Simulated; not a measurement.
# YbAgGe (P-62m): cell relaxations under several functionals in Python

The task is cell relaxations under several functionals, for YbAgGe (P-62m).

Program: an electronic-structure code, driven from Python. The levels of theory stand in the script. These are calculated values, not measurements.

### 1 The system

The structure is hexagonal, space group P-62m (No. 189). The conventional cell has a = 7.052 Å, b = 7.052 Å, c = 4.139 Å, α = 90.00°, β = 90.00°, γ = 120.00°. Yb (site symmetry m2m) has 5 Ge at 2.95 to 2.96 Å and 6 Ag at 3.12 to 3.30 Å in its first shell of neighbours. Around Ag (site symmetry m2m) lie 4 Ge at 2.69 to 2.72 Å and 2 Ag at 3.06 Å. Around Ge (site symmetry -62m) lie 6 Ag at 2.72 Å and 3 Yb at 2.95 Å. Around Ge (site symmetry -6) lie 3 Ag at 2.69 Å and 6 Yb at 2.96 Å.

Input file ybagge.extxyz:

```xyz
9
Lattice="7.0524 0.0 0.0 -3.5262 6.10755756 0.0 0.0 0.0 4.1387" Properties=species:S:1:pos:R:3 pbc="T T T"
Yb    4.10160532    0.00000000    0.00000000
Yb    1.47539734    2.55546316    0.00000000
Yb   -2.05080266    3.55209440    0.00000000
Ag    1.76387576    0.00000000    2.06935000
Ag    2.64426212    4.57999634    2.06935000
Ag   -0.88193788    1.52756122    2.06935000
Ge    0.00000000    0.00000000    0.00000000
Ge   -0.00000000    4.07170504    2.06935000
Ge    3.52620000    2.03585252    2.06935000
```

### 2 Script

lattice_ybagge.py reads:

```python
"""Relaxed cell of YbAgGe under several functionals."""

import dft as az
import numpy as np

def edges_and_angles(cell):
    cell = np.asarray(cell)
    a, b, c = np.linalg.norm(cell, axis=1)
    cosines = cell[1] @ cell[2] / (b * c), cell[0] @ cell[2] / (a * c), cell[0] @ cell[1] / (a * b)
    return (a, b, c, *np.degrees(np.arccos(cosines)))

xtal = az.Crystal.from_extxyz("ybagge.extxyz")

calc = (
    xtal.calculation()
    .kpoints(3, 3, 4)
    .scf(extra_bands=16, algorithm="direct_min")
    .occupations(az.OccupationsMethod.GAUSSIAN, width=0.15)
    .relax(cell=True, max_steps=60)
)

levels = [("lda", "none"), ("r2scan", "none"), ("r2scan", "d4")]
print("level            a       b       c    alpha   beta  gamma  V/atom  steps")
for name, dispersion in levels:
    seen = []
    run = calc.functional(name, dispersion=dispersion).session().plan()
    out = run.execute(on_event=lambda e: seen.append(e) if e["event"] == "relax_step" else None)
    cell = out.lattice.cell_ang
    label = name if dispersion == "none" else f"{name}+{dispersion}"
    print("{:13s} {:7.4f} {:7.4f} {:7.4f} {:6.2f} {:6.2f} {:6.2f}".format(label, *edges_and_angles(cell)), f"{abs(np.linalg.det(cell)) / len(out.lattice.sites):7.3f} {len(seen):5d}")
```

### 3 The calls as engine input

The package turns the script's settings into the engine's input (first run):

```yaml
crystal:
  lattice:
    - [7.0524, 0.0, 0.0]
    - [-3.5262, 6.10755756, 0.0]
    - [0.0, 0.0, 4.1387]
  atoms:
    - { symbol: Yb, position: [0.5815900005671828, 0.0, 0.0] }
    - { symbol: Yb, position: [0.41840999982450416, 0.4184100002161912, 0.0] }
    - { symbol: Yb, position: [-3.9168699805479917e-10, 0.5815899997838089, 0.0] }
    - { symbol: Ag, position: [0.2501099994328172, 0.0, 0.5] }
    - { symbol: Ag, position: [0.7498900003926039, 0.749890000218025, 0.5] }
    - { symbol: Ag, position: [1.7457891407778565e-10, 0.250109999781975, 0.5] }
    - { symbol: Ge, position: [0.0, 0.0, 0.0] }
    - { symbol: Ge, position: [0.33333333333333337, 0.6666666666666667, 0.5] }
    - { symbol: Ge, position: [0.6666666666666666, 0.33333333333333337, 0.5] }
kpoints:
  mp_grid:
    grid: [3, 3, 4]
hamiltonian:
  xc: lda
  dispersion: none
scf:
  algorithm: direct_min
  n_extra_bands: 16
  occupations:
    method: gaussian
    width: 0.15
relax:
  max_steps: 60
  cell: {}
```

### 4 The run

On the command line:

```console
> python lattice_ybagge.py
```

Output:

```text
level            a       b       c    alpha   beta  gamma  V/atom  steps
DeckWarning: basis.ecutwfc = 420 eV, auto-derived from the records' recommended cutoffs: set by Yb (normal level)
lda            7.0272  7.0272  4.0321  90.00  90.00 120.00  19.160     6
DeckWarning: basis.ecutwfc = 500 eV, auto-derived from the records' recommended cutoffs: set by Yb (their level for a meta-GGA)
r2scan         7.2198  7.2198  4.1160  90.00  90.00 120.00  20.645     6
r2scan+d4      7.1881  7.1881  4.1027  90.00  90.00 120.00  20.398     6
```

(Warnings from the package without file and line.)

It took 40 min on 1 thread of Arm Neoverse V2, shared host; peak memory 1.2 GiB.

### 5 What changed from run to run

The engine's inputs for the other runs:

Run 2, against run 1:

```diff
@@ -20 +20 @@
-  xc: lda
+  xc: r2scan
```

Run 3, against run 1:

```diff
@@ -20,2 +20,2 @@
-  xc: lda
-  dispersion: none
+  xc: r2scan
+  dispersion: d4
```

### 6 The engine's runs

The 3 runs, in the order started:

| run | functional | dispersion | energy (eV/atom) | final volume (Å³/atom) | pressure (GPa) | SCF cycles in all | CPU time (s) |
| --- | --- | --- | --- | --- | --- | --- | --- |
| 1 | lda | none | -8412.1053 | 19.16 | 0.01 | 34 | 470 |
| 2 | r2scan | none | -8571.4706 | 20.64 | 0.02 | 38 | 970 |
| 3 | r2scan | d4 | -8571.5991 | 20.40 | 0.02 | 36 | 930 |

Energies are free energies F = E - TS of the smeared occupations. Totals under unlike functionals or potentials can't be compared directly.

### 7 How the relaxation of run 1 went

Step by step:

| step | energy from step 1 (eV/cell) | largest force component (eV/Å) | pressure (GPa) | volume (Å³) |
| --- | --- | --- | --- | --- |
| 1 | 0.0000 | 0.1045 | -2.80 | 178.27 |
| 2 | -0.0309 | 0.0585 | 2.38 | 168.17 |
| 3 | -0.0613 | 0.0201 | -0.11 | 172.60 |
| 4 | -0.0620 | 0.0055 | 0.00 | 172.41 |
| 5 | -0.0625 | 0.0092 | 0.01 | 172.44 |
| 6 | -0.0613 | 0.0092 | 0.01 | 172.44 |

Step 1 is the start. Step 6 repeats the geometry before it on a plane-wave basis chosen anew for that cell, so its energy need not be comparable with the rows above.

|  | before | after | change |
| --- | --- | --- | --- |
| a (Å) | 7.052 | 7.027 | -0.4 % |
| b (Å) | 7.052 | 7.027 | -0.4 % |
| c (Å) | 4.139 | 4.032 | -2.6 % |
| volume (Å³/atom) | 19.81 | 19.16 | -3.3 % |
| shortest distance (Å) | 2.693 | 2.672 | -0.8 % |
| space group (0.01 Å) | P-62m | P-62m | same |

Forces and stress were held to the start's 12 operations: a distortion of lower symmetry was not tested.

### 8 Path of the relaxation of run 3

Step by step:

```
step  E - E(step 1) (eV/cell)  largest force component (eV/Å)  pressure (GPa)  volume (Å³)
   1                   0.0000                          0.1144            2.41       178.27
   2                  -0.0289                          0.0334           -1.43       187.02
   3                  -0.0472                          0.0180           -0.15       183.88
   4                  -0.0487                          0.0068            0.04       183.47
   5                  -0.0489                          0.0006            0.01       183.58
   6                  -0.0509                          0.0006            0.02       183.58
```

Step 1 is the start. Step 6 repeats the geometry before it on a plane-wave basis chosen anew for that cell, so its energy need not be comparable with the rows above.

|  | before | after | change |
| --- | --- | --- | --- |
| a (Å) | 7.052 | 7.188 | +1.9 % |
| b (Å) | 7.052 | 7.188 | +1.9 % |
| c (Å) | 4.139 | 4.103 | -0.9 % |
| volume (Å³/atom) | 19.81 | 20.40 | +3.0 % |
| shortest distance (Å) | 2.693 | 2.725 | +1.2 % |
| space group (0.01 Å) | P-62m | P-62m | same |

The run keeps the 12 symmetry operations of the start, so it could not have lowered the symmetry.

### 9 What came out

| quantity | value |
| --- | --- |
| runs compared | 3 |
| relaxed volume | 19.16 (lda) to 20.64 Å³/atom (r2scan) |

What this shows: From smallest to largest: LDA (19.16 Å³ an atom, -3.3 % against the start), r2SCAN+D4 (20.40 Å³ an atom, +3.0 % against the start) and r2SCAN (20.64 Å³ an atom, +4.2 % against the start). The spread is 7.8 % in volume. In run 1, the volume shrank by 3.3 % over 4 moves, and the space group stayed P-62m. In run 3, over 4 moves the cell grew by 3.0 % in volume, and the space group stayed P-62m. Reading the output:
- Semilocal functionals put the nearly full 4f shell of Yb too close to the Fermi level.
- For a metal this k-point mesh is coarse: on a finer one energies can move by several to tens of meV an atom and pressures by half a GPa or more, differences at one mesh by less.
